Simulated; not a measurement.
# CH3BClFO: single points with varied inputs

Aim: run CH3BClFO under a spread of inputs, and see what each costs and gives.

Method: the settings change from run to run; program: unnamed code, Gaussian basis.

## (1) The molecule

The geometry comes from an earlier relaxation with PBE0-D4 in a triple-zeta def2 set; it is a stationary point, not always the lowest conformer.

SMILES `BOC(F)Cl`, 8 atoms, charge 0, spin multiplicity 1.

Atoms are counted from 1 here; the program's logs count them from 0.

Bond lengths: B1–O2 1.355 Å, B1–H6 1.199 Å, B1–H7 1.191 Å, O2–C3 1.371 Å, C3–F4 1.342 Å, C3–Cl5 1.773 Å, C3–H8 1.092 Å. Angles: O2–B1–H6 119.5°, O2–B1–H7 116.4°, H6–B1–H7 124.1°, B1–O2–C3 121.3°, O2–C3–F4 108.2°, O2–C3–Cl5 109.9°, O2–C3–H8 112.5°, F4–C3–Cl5 108.8°, F4–C3–H8 109.4°, Cl5–C3–H8 107.8°.

## (2) r2SCAN0/def2-TZVPP

Options: unrestricted orbitals.

File in.yaml:

```yaml
crystal:
  periodic: [false, false, false]
  atoms:
    - {symbol: B, position_ang: [-0.346651, 1.330771, 0.185742]}
    - {symbol: O, position_ang: [0.557291, 0.331116, 0.330046]}
    - {symbol: C, position_ang: [0.265613, -0.953163, -0.051750]}
    - {symbol: F, position_ang: [0.500820, -1.764769, 0.990915]}
    - {symbol: Cl, position_ang: [1.311978, -1.434785, -1.399260]}
    - {symbol: H, position_ang: [-1.423728, 1.090205, -0.281948]}
    - {symbol: H, position_ang: [-0.002327, 2.412152, 0.546107]}
    - {symbol: H, position_ang: [-0.770896, -1.068526, -0.375652]}
basis:
  gaussian: {orbitals: def2-TZVPP}
magnetization: {spin_polarized: true, initial_magnetization: 0}
hamiltonian: {xc: {name: r2SCAN0}}
output: {forces: true}
```

Launch:

```sh
$ dft run in.yaml --threads 2 --pin off --events-out ev --progress --plain --max-ram 4352MiB
```

Log (excerpt; [...] marks lines left out):

```text
Functional definition: r2SCAN0
  name "r2SCAN0"
  cite "Bursch, Neugebauer, Ehlert & Grimme, J. Chem. Phys. 156, 134105 (2022) doi:10.1063/5.0086040"
  cite "Furness, Kaplan, Ning, Perdew & Sun, J. Phys. Chem. Lett. 11, 8208 (2020) doi:10.1021/acs.jpclett.0c02405"
  cite "Furness, Kaplan, Ning, Perdew & Sun, J. Phys. Chem. Lett. 11, 9248 (2020) doi:10.1021/acs.jpclett.0c03077"
  parent r2scan
[...]
1158 factors; their error is unknown
[...]
mean field -19047.46802334 eV, -699.9815390202 hartree, gradient 6.3e-5 eV, S^2 0.000000; 0 other end points of the search recorded, 0 dependent functions left out
[...]
reference -19047.46803317 eV, -699.9815393815 hartree; 24, 24 occupied and 184, 184 virtual orbitals, 1158 factors
Total energy: -19047.46803317 eV, -699.9815393815 hartree
Atom 0 at    -0.346651     1.330771     0.185742 Å, force     0.031229     0.004198     0.009145 eV/Å
Atom 1 at     0.557291     0.331116     0.330046 Å, force    -0.148261    -0.122818    -0.062394 eV/Å
Atom 2 at     0.265613    -0.953163    -0.051750 Å, force    -0.100720     0.024404     0.099084 eV/Å
Atom 3 at     0.500820    -1.764769     0.990915 Å, force    -0.023078     0.172634    -0.215305 eV/Å
Atom 4 at     1.311978    -1.434785    -1.399260 Å, force    -0.042741     0.016942     0.087376 eV/Å
Atom 5 at    -1.423728     1.090205    -0.281948 Å, force     0.128613     0.022933     0.054312 eV/Å
Atom 6 at    -0.002327     2.412152     0.546107 Å, force    -0.046644    -0.131418    -0.045398 eV/Å
Atom 7 at    -0.770896    -1.068526    -0.375652 Å, force     0.201602     0.013125     0.073179 eV/Å
Dipole moment:    -0.347278     0.139424    -0.076804 e Å
```

Wall time 15 s (2 threads of Arm Neoverse V1, shared host); peak memory 0.66 GiB.

Largest force 0.277 eV/Å, dipole 1.83 D, ⟨S²⟩ 0.000.

## (3) PBE/ANO-RCC-VTZP

Set apart from the defaults: charge +1, multiplicity 2, high accuracy.

in.yaml, as its differences from that of step 2:

```diff
@@ -12,5 +12,7 @@
 basis:
-  gaussian: {orbitals: def2-TZVPP}
-magnetization: {spin_polarized: true, initial_magnetization: 0}
-hamiltonian: {xc: {name: r2SCAN0}}
+  gaussian: {orbitals: ANO-RCC-VTZP}
+total_charge: 1
+magnetization: {spin_polarized: true, initial_magnetization: 1}
+hamiltonian: {xc: {name: PBE}}
+accuracy: high
 output: {forces: true}
```

Same command.

Log (excerpt; [...] marks lines left out):

```text
Functional definition: PBE
  name "PBE"
  cite "Perdew, Burke & Ernzerhof, Phys. Rev. Lett. 77, 3865 (1996) doi:10.1103/PhysRevLett.77.3865"
  parent pbe
[...]
3749 factors; integrals over basis functions are off by at most 3.6e-9 eV
[...]
mean field -19072.70776034 eV, -700.9090822469 hartree, gradient 3.0e-8 eV, S^2 0.751655; 6 other end points of the search recorded, 0 dependent functions left out
[...]
reference -19072.70776639 eV, -700.9090824691 hartree; 24, 23 occupied and 172, 173 virtual orbitals, 3749 factors
Total energy: -19072.70776639 eV, -700.9090824691 hartree
Relativity: scalar
Atom 0 at    -0.346651     1.330771     0.185742 Å, force     0.970613    -0.662959     0.289040 eV/Å
Atom 1 at     0.557291     0.331116     0.330046 Å, force    -1.137909     1.867345    -0.226216 eV/Å
Atom 2 at     0.265613    -0.953163    -0.051750 Å, force     1.045719    -1.916920     1.017211 eV/Å
Atom 3 at     0.500820    -1.764769     0.990915 Å, force    -0.192734     0.008402    -0.175609 eV/Å
Atom 4 at     1.311978    -1.434785    -1.399260 Å, force     0.050299    -0.237779    -0.603458 eV/Å
Atom 5 at    -1.423728     1.090205    -0.281948 Å, force    -0.397251     0.343889    -0.194766 eV/Å
Atom 6 at    -0.002327     2.412152     0.546107 Å, force    -0.017262     0.718146     0.246131 eV/Å
Atom 7 at    -0.770896    -1.068526    -0.375652 Å, force    -0.321475    -0.120125    -0.352332 eV/Å
Dipole moment:    -0.536113     0.680132    -0.209657 e Å
```

Run time: 4.5 min. Hardware: 2 threads of Arm Neoverse V1, shared host; peak memory 1.4 GiB.

Largest force 2.409 eV/Å, ⟨S²⟩ 0.752.

## (4) HF/def2-TZVPP

in.yaml, as its differences from that of step 3:

```diff
@@ -12,7 +12,3 @@
 basis:
-  gaussian: {orbitals: ANO-RCC-VTZP}
-total_charge: 1
-magnetization: {spin_polarized: true, initial_magnetization: 1}
-hamiltonian: {xc: {name: PBE}}
-accuracy: high
-output: {forces: true}
+  gaussian: {orbitals: def2-TZVPP}
+hamiltonian: {xc: {name: HF}}
```

The command is unchanged.

Log:

```text
Functional definition: HF
  name "HF"
  cite "Fock, Z. Phys. 61, 126 (1930) doi:10.1007/BF01340294"
  parent pbe
  exchange = exact_x
  correlation = 0
1379 factors; their error is unknown
mean field evaluation 1: about -18996.6861 eV, gradient 3.9e1 eV
mean field evaluation 2: about -18998.9360 eV, gradient 2.4e1 eV
mean field evaluation 4: about -18999.8475 eV, gradient 6.2e-1 eV
mean field evaluation 8: about -19000.0927 eV, gradient 6.2e-1 eV
mean field -19000.09306163 eV, -698.2405412892 hartree, gradient 1.4e-5 eV, S^2 0.000000; 0 other end points of the search recorded, 0 dependent functions left out
reference -19000.09306163 eV, -698.2405412892 hartree; 24, 24 occupied and 184, 184 virtual orbitals, 1379 factors
Total energy: -19000.09306163 eV, -698.2405412892 hartree
```

It took 1.6 s on 2 threads of Arm Neoverse V1, shared host.

## (5) r2SCAN/def2-SVP

Set apart from the defaults: a grid of angular degree 47, relativity set to none, the search for lower states set to full.

in.yaml, as its differences from that of step 4:

```diff
@@ -12,3 +12,5 @@
 basis:
-  gaussian: {orbitals: def2-TZVPP}
-hamiltonian: {xc: {name: HF}}
+  gaussian: {orbitals: def2-SVP, final_grid: {core_spheres: 20, valence_spheres: 16, degree: 47}}
+hamiltonian: {xc: {name: r2SCAN}, pseudopotentials: {relativity: none}}
+scf: {lower_state_search: full}
+output: {forces: true}
```

Launched as before.

Log (excerpt; [...] marks lines left out):

```text
Functional definition: r2SCAN
  name "r2SCAN"
  cite "Furness, Kaplan, Ning, Perdew & Sun, J. Phys. Chem. Lett. 11, 8208 (2020) doi:10.1021/acs.jpclett.0c02405"
  cite "Furness, Kaplan, Ning, Perdew & Sun, J. Phys. Chem. Lett. 11, 9248 (2020) doi:10.1021/acs.jpclett.0c03077"
  parent r2scan
[...]
972 factors; their error is unknown
[...]
mean field -19036.20358693 eV, -699.5675786174 hartree, gradient 1.2e-5 eV, S^2 0.000000; 0 other end points of the search recorded, 0 dependent functions left out
[...]
reference -19036.20359446 eV, -699.5675788940 hartree; 24, 24 occupied and 65, 65 virtual orbitals, 972 factors
Total energy: -19036.20359446 eV, -699.5675788940 hartree
Atom 0 at    -0.346651     1.330771     0.185742 Å, force     0.069946     0.009929     0.011871 eV/Å
Atom 1 at     0.557291     0.331116     0.330046 Å, force     0.098613     0.109050     0.060942 eV/Å
Atom 2 at     0.265613    -0.953163    -0.051750 Å, force     0.134841    -0.188016     0.244869 eV/Å
Atom 3 at     0.500820    -1.764769     0.990915 Å, force     0.007750    -0.049122     0.122193 eV/Å
Atom 4 at     1.311978    -1.434785    -1.399260 Å, force     0.214717    -0.060164    -0.304643 eV/Å
Atom 5 at    -1.423728     1.090205    -0.281948 Å, force    -0.239366    -0.065835    -0.105161 eV/Å
Atom 6 at    -0.002327     2.412152     0.546107 Å, force     0.081817     0.255082     0.087203 eV/Å
Atom 7 at    -0.770896    -1.068526    -0.375652 Å, force    -0.368318    -0.010924    -0.117275 eV/Å
Dipole moment:    -0.329189     0.091860    -0.068187 e Å
```

Wall time 4.2 s (2 threads of Arm Neoverse V1, shared host).

Largest force 0.387 eV/Å, dipole 1.67 D.

## (6) wB97/aug-cc-pVDZ

in.yaml, as its differences from that of step 5:

```diff
@@ -12,5 +12,4 @@
 basis:
-  gaussian: {orbitals: def2-SVP, final_grid: {core_spheres: 20, valence_spheres: 16, degree: 47}}
-hamiltonian: {xc: {name: r2SCAN}, pseudopotentials: {relativity: none}}
-scf: {lower_state_search: full}
+  gaussian: {orbitals: aug-cc-pVDZ}
+hamiltonian: {xc: {name: wB97}}
 output: {forces: true}
```

Same command.

Log (excerpt; [...] marks lines left out):

```text
Functional definition: wB97
  name "wB97"
  cite "Chai & Head-Gordon, J. Chem. Phys. 128, 084106 (2008) doi:10.1063/1.2834918"
  cite "Becke, J. Chem. Phys. 107, 8554 (1997) doi:10.1063/1.475007"
[...]
  # The coefficients of nought are those of the uniform gas.
[...]
      + integral(e_c_pw_opposite_spin*poly(b97_u_opposite, 1, cos1, cos2, cos3, cos4))
1301 factors; their error is unknown
627 factors; integrals over basis functions are off by at most 3.0e-5 eV
[...]
mean field -19049.12918265 eV, -700.0425854990 hartree, gradient 1.2e-5 eV, S^2 0.000000; 0 other end points of the search recorded, 0 dependent functions left out
[...]
reference -19049.12916497 eV, -700.0425848492 hartree; 24, 24 occupied and 122, 122 virtual orbitals, 1301 factors
Total energy: -19049.12916497 eV, -700.0425848492 hartree
Atom 0 at    -0.346651     1.330771     0.185742 Å, force    -0.355577     0.403937    -0.056193 eV/Å
Atom 1 at     0.557291     0.331116     0.330046 Å, force     0.608790    -0.114681     0.201989 eV/Å
Atom 2 at     0.265613    -0.953163    -0.051750 Å, force    -0.052862     0.191628    -0.701145 eV/Å
Atom 3 at     0.500820    -1.764769     0.990915 Å, force     0.163980    -0.538901     0.640548 eV/Å
Atom 4 at     1.311978    -1.434785    -1.399260 Å, force     0.037706    -0.022950    -0.000296 eV/Å
Atom 5 at    -1.423728     1.090205    -0.281948 Å, force    -0.190090    -0.069036    -0.086819 eV/Å
Atom 6 at    -0.002327     2.412152     0.546107 Å, force     0.065913     0.200800     0.068912 eV/Å
Atom 7 at    -0.770896    -1.068526    -0.375652 Å, force    -0.277860    -0.050798    -0.066996 eV/Å
Dipole moment:    -0.363004     0.155285    -0.074624 e Å
```

Wall time 9 s (2 threads of Arm Neoverse V1, shared host).

Largest force 0.853 eV/Å, dipole 1.93 D.

## (7) r2SCAN/6-31++G**

This run has density fitting with cc-pVTZ-jkfit, high accuracy.

in.yaml, as its differences from that of step 6:

```diff
@@ -12,4 +12,4 @@
 basis:
-  gaussian: {orbitals: aug-cc-pVDZ}
-hamiltonian: {xc: {name: wB97}}
-output: {forces: true}
+  gaussian: {orbitals: "6-31++G**", fitting: {mean_field: cc-pVTZ-jkfit}}
+hamiltonian: {xc: {name: r2SCAN}}
+accuracy: high
```

Launched as before.

Log:

```text
Functional definition: r2SCAN
  name "r2SCAN"
  cite "Furness, Kaplan, Ning, Perdew & Sun, J. Phys. Chem. Lett. 11, 8208 (2020) doi:10.1021/acs.jpclett.0c02405"
  cite "Furness, Kaplan, Ning, Perdew & Sun, J. Phys. Chem. Lett. 11, 9248 (2020) doi:10.1021/acs.jpclett.0c03077"
  parent r2scan
  parameter k0 = 0.174
  parameter k1 = 0.065
  parameter a1 = 4.9479
  exchange = r2scan_x(k0 = k0, k1 = k1, a1 = a1)
  correlation = r2scan_c
527 factors; integrals over basis functions are off by at most 2.6e-1 eV
mean field evaluation 1: about -19040.6314 eV, gradient 4.7e1 eV
mean field evaluation 2: about -19030.6312 eV, gradient 8.6e1 eV
mean field evaluation 4: about -19044.9377 eV, gradient 4.3e0 eV
mean field evaluation 8: about -19044.9772 eV, gradient 1.5e-1 eV
mean field evaluation 16: about -19044.9773 eV, gradient 4.3e-6 eV
mean field -19044.97727633 eV, -699.8900057558 hartree, gradient 3.3e-8 eV, S^2 0.000000; 0 other end points of the search recorded, 0 dependent functions left out
reference -19044.97727827 eV, -699.8900058271 hartree; 24, 24 occupied and 93, 93 virtual orbitals, 527 factors
Total energy: -19044.97727827 eV, -699.8900058271 hartree
```

Wall time 10 s (2 threads of Arm Neoverse V1, shared host).

## (8) r2SCANh/cc-pVTZ

Options: unrestricted orbitals.

in.yaml, as its differences from that of step 7:

```diff
@@ -12,4 +12,5 @@
 basis:
-  gaussian: {orbitals: "6-31++G**", fitting: {mean_field: cc-pVTZ-jkfit}}
-hamiltonian: {xc: {name: r2SCAN}}
-accuracy: high
+  gaussian: {orbitals: cc-pVTZ}
+magnetization: {spin_polarized: true, initial_magnetization: 0}
+hamiltonian: {xc: {name: r2SCANh}}
+output: {forces: true}
```

Launched as before.

Log (excerpt; [...] marks lines left out):

```text
Functional definition: r2SCANh
  name "r2SCANh"
  cite "Bursch, Neugebauer, Ehlert & Grimme, J. Chem. Phys. 156, 134105 (2022) doi:10.1063/5.0086040"
  cite "Furness, Kaplan, Ning, Perdew & Sun, J. Phys. Chem. Lett. 11, 8208 (2020) doi:10.1021/acs.jpclett.0c02405"
  cite "Furness, Kaplan, Ning, Perdew & Sun, J. Phys. Chem. Lett. 11, 9248 (2020) doi:10.1021/acs.jpclett.0c03077"
  parent r2scan
[...]
1142 factors; their error is unknown
[...]
mean field -19047.90517666 eV, -699.9976041085 hartree, gradient 2.6e-5 eV, S^2 0.000000; 0 other end points of the search recorded, 0 dependent functions left out
[...]
reference -19047.90518730 eV, -699.9976044995 hartree; 24, 24 occupied and 172, 172 virtual orbitals, 1142 factors
Total energy: -19047.90518730 eV, -699.9976044995 hartree
Atom 0 at    -0.346651     1.330771     0.185742 Å, force    -0.064430     0.092459    -0.007071 eV/Å
Atom 1 at     0.557291     0.331116     0.330046 Å, force     0.059233     0.095449     0.050311 eV/Å
Atom 2 at     0.265613    -0.953163    -0.051750 Å, force    -0.316741    -0.057809     0.058002 eV/Å
Atom 3 at     0.500820    -1.764769     0.990915 Å, force     0.032434    -0.010248     0.036017 eV/Å
Atom 4 at     1.311978    -1.434785    -1.399260 Å, force     0.148069    -0.061610    -0.168400 eV/Å
Atom 5 at    -1.423728     1.090205    -0.281948 Å, force     0.075256     0.016166     0.030372 eV/Å
Atom 6 at    -0.002327     2.412152     0.546107 Å, force    -0.024389    -0.080197    -0.024454 eV/Å
Atom 7 at    -0.770896    -1.068526    -0.375652 Å, force     0.090568     0.005790     0.025224 eV/Å
Dipole moment:    -0.332610     0.121224    -0.057165 e Å
```

It took 15 s on 2 threads of Arm Neoverse V1, shared host; peak memory 0.59 GiB.

Largest force 0.327 eV/Å, dipole 1.72 D, ⟨S²⟩ 0.000.

## (9) wPBEh/def2-SVP

Options: unrestricted orbitals, relativity set to none, the search for lower states set to light.

in.yaml, as its differences from that of step 8:

```diff
@@ -12,5 +12,6 @@
 basis:
-  gaussian: {orbitals: cc-pVTZ}
+  gaussian: {orbitals: def2-SVP}
 magnetization: {spin_polarized: true, initial_magnetization: 0}
-hamiltonian: {xc: {name: r2SCANh}}
+hamiltonian: {xc: {name: wPBEh}, pseudopotentials: {relativity: none}}
+scf: {lower_state_search: light}
 output: {forces: true}
```

Same command.

Log (excerpt; [...] marks lines left out):

```text
Functional definition: wPBEh
  name "wPBEh"
  cite "Heyd, Scuseria & Ernzerhof, J. Chem. Phys. 118, 8207 (2003) doi:10.1063/1.1564060"
  cite "Krukau, Vydrov, Izmaylov & Scuseria, J. Chem. Phys. 125, 224106 (2006) doi:10.1063/1.2404663"
  cite "Heyd & Scuseria, J. Chem. Phys. 120, 7274 (2004) doi:10.1063/1.1668634"
  cite "Ernzerhof & Perdew, J. Chem. Phys. 109, 3313 (1998) doi:10.1063/1.476928"
  cite "Perdew, Burke & Ernzerhof, Phys. Rev. Lett. 77, 3865 (1996) doi:10.1103/PhysRevLett.77.3865"
  parent pbe
[...]
863 factors; integrals over basis functions are off by at most 1.2e-3 eV
74 factors; integrals over basis functions are off by at most 4.0e-7 eV
[...]
mean field -19030.31846158 eV, -699.3513042499 hartree, gradient 1.9e-5 eV, S^2 0.000000; 0 other end points of the search recorded, 0 dependent functions left out
[...]
reference -19030.31849031 eV, -699.3513053059 hartree; 24, 24 occupied and 65, 65 virtual orbitals, 863 factors
Total energy: -19030.31849031 eV, -699.3513053059 hartree
Atom 0 at    -0.346651     1.330771     0.185742 Å, force     0.193092    -0.141258     0.035216 eV/Å
Atom 1 at     0.557291     0.331116     0.330046 Å, force    -0.098102    -0.066900    -0.063553 eV/Å
Atom 2 at     0.265613    -0.953163    -0.051750 Å, force     0.413593    -0.136803     0.359637 eV/Å
Atom 3 at     0.500820    -1.764769     0.990915 Å, force    -0.057417     0.115187    -0.124979 eV/Å
Atom 4 at     1.311978    -1.434785    -1.399260 Å, force     0.040985     0.006971    -0.086591 eV/Å
Atom 5 at    -1.423728     1.090205    -0.281948 Å, force    -0.254181    -0.057846    -0.106639 eV/Å
Atom 6 at    -0.002327     2.412152     0.546107 Å, force     0.078600     0.280186     0.088126 eV/Å
Atom 7 at    -0.770896    -1.068526    -0.375652 Å, force    -0.316570     0.000463    -0.101217 eV/Å
Dipole moment:    -0.334654     0.096458    -0.085848 e Å
```

Wall time 3.5 s (2 threads of Arm Neoverse V1, shared host).

Largest force 0.565 eV/Å, dipole 1.72 D, ⟨S²⟩ 0.000.

## (10) B2PLYP/pcseg-2

in.yaml, as its differences from that of step 9:

```diff
@@ -12,6 +12,4 @@
 basis:
-  gaussian: {orbitals: def2-SVP}
-magnetization: {spin_polarized: true, initial_magnetization: 0}
-hamiltonian: {xc: {name: wPBEh}, pseudopotentials: {relativity: none}}
-scf: {lower_state_search: light}
+  gaussian: {orbitals: pcseg-2}
+hamiltonian: {xc: {name: B2PLYP}}
 output: {forces: true}
```

The command is unchanged.

Log (excerpt; [...] marks lines left out):

```text
Functional definition: B2PLYP
  name "B2PLYP"
  cite "Grimme, J. Chem. Phys. 124, 034108 (2006) doi:10.1063/1.2148954"
  cite "Becke, Phys. Rev. A 38, 3098 (1988) doi:10.1103/PhysRevA.38.3098"
  cite "Lee, Yang & Parr, Phys. Rev. B 37, 785 (1988) doi:10.1103/PhysRevB.37.785"
[...]
1189 factors; integrals over basis functions are off by at most 1.4e-3 eV
[...]
mean field -19036.29301645 eV, -699.5708650918 hartree, gradient 7.5e-6 eV, S^2 0.000000; 0 other end points of the search recorded, 0 dependent functions left out
9 core orbitals not correlated: weight in the atoms' cores, before any rotation towards them, 1.000 or more for the frozen orbitals, at most 0.000 for the correlated occupied ones
reference -19036.29318271 eV, -699.5708712015 hartree; 15, 15 occupied and 172, 172 virtual orbitals, 1189 factors
second order -29.88981535 eV of doubles, -0.00000000 eV of singles
[...]
Total energy: -19044.36343285 eV, -699.8674474242 hartree
Atom 0 at    -0.346651     1.330771     0.185742 Å, force    -0.173222     0.263019    -0.004021 eV/Å
Atom 1 at     0.557291     0.331116     0.330046 Å, force     0.094282     0.158763     0.073696 eV/Å
Atom 2 at     0.265613    -0.953163    -0.051750 Å, force    -0.363217    -0.032992    -0.276379 eV/Å
Atom 3 at     0.500820    -1.764769     0.990915 Å, force     0.038674    -0.219866     0.281853 eV/Å
Atom 4 at     1.311978    -1.434785    -1.399260 Å, force     0.127481    -0.065425    -0.166669 eV/Å
Atom 5 at    -1.423728     1.090205    -0.281948 Å, force     0.165292     0.045210     0.073052 eV/Å
Atom 6 at    -0.002327     2.412152     0.546107 Å, force    -0.069450    -0.165169    -0.062233 eV/Å
Atom 7 at    -0.770896    -1.068526    -0.375652 Å, force     0.180161     0.016461     0.080701 eV/Å
Dipole moment:    -0.348055     0.133520    -0.094823 e Å
```

Run time: 18 s. Hardware: 2 threads of Arm Neoverse V1, shared host; peak memory 0.61 GiB.

Largest force 0.458 eV/Å, dipole 1.85 D.

## (11) All runs side by side

```csv
level,charge,multiplicity,geometry,functions,energy (eV),time
r2SCAN0/def2-TZVPP,0,1,relaxed,208,-19047.468,15 s
PBE/ANO-RCC-VTZP,1,2,relaxed,196,-19072.708,4.5 min
HF/def2-TZVPP,0,1,relaxed,208,-19000.093,1.6 s
r2SCAN/def2-SVP,0,1,relaxed,89,-19036.204,4.2 s
wB97/aug-cc-pVDZ,0,1,relaxed,146,-19049.129,9 s
r2SCAN/6-31++G**,0,1,relaxed,117,-19044.977,10 s
r2SCANh/cc-pVTZ,0,1,relaxed,196,-19047.905,15 s
wPBEh/def2-SVP,0,1,relaxed,89,-19030.318,3.5 s
B2PLYP/pcseg-2,0,1,relaxed,196,-19044.363,18 s
```

## (12) Summary of results

| quantity | value |
| --- | --- |
| runs | 9 |
| quickest | HF/def2-TZVPP, 1.6 s |
| slowest | PBE/ANO-RCC-VTZP, 4.5 min |
| spread of total energies, same state and geometry | 49.0 eV |
| dipole, same state and geometry | 1.67 to 1.93 D |

In words: PBE/ANO-RCC-VTZP took 168 times as long as HF/def2-TZVPP. The jobs differ in tasks and options as well as level. The totals spread over 49 eV; they can't be compared across methods or bases. At the PBE0-D4/def2-TZVP geometry and in the same state, runs without warnings or point charges leave forces up to 0.85 eV/Å (wB97/aug-cc-pVDZ). At that geometry and state the dipole changes by 15 % between the lowest and highest value.
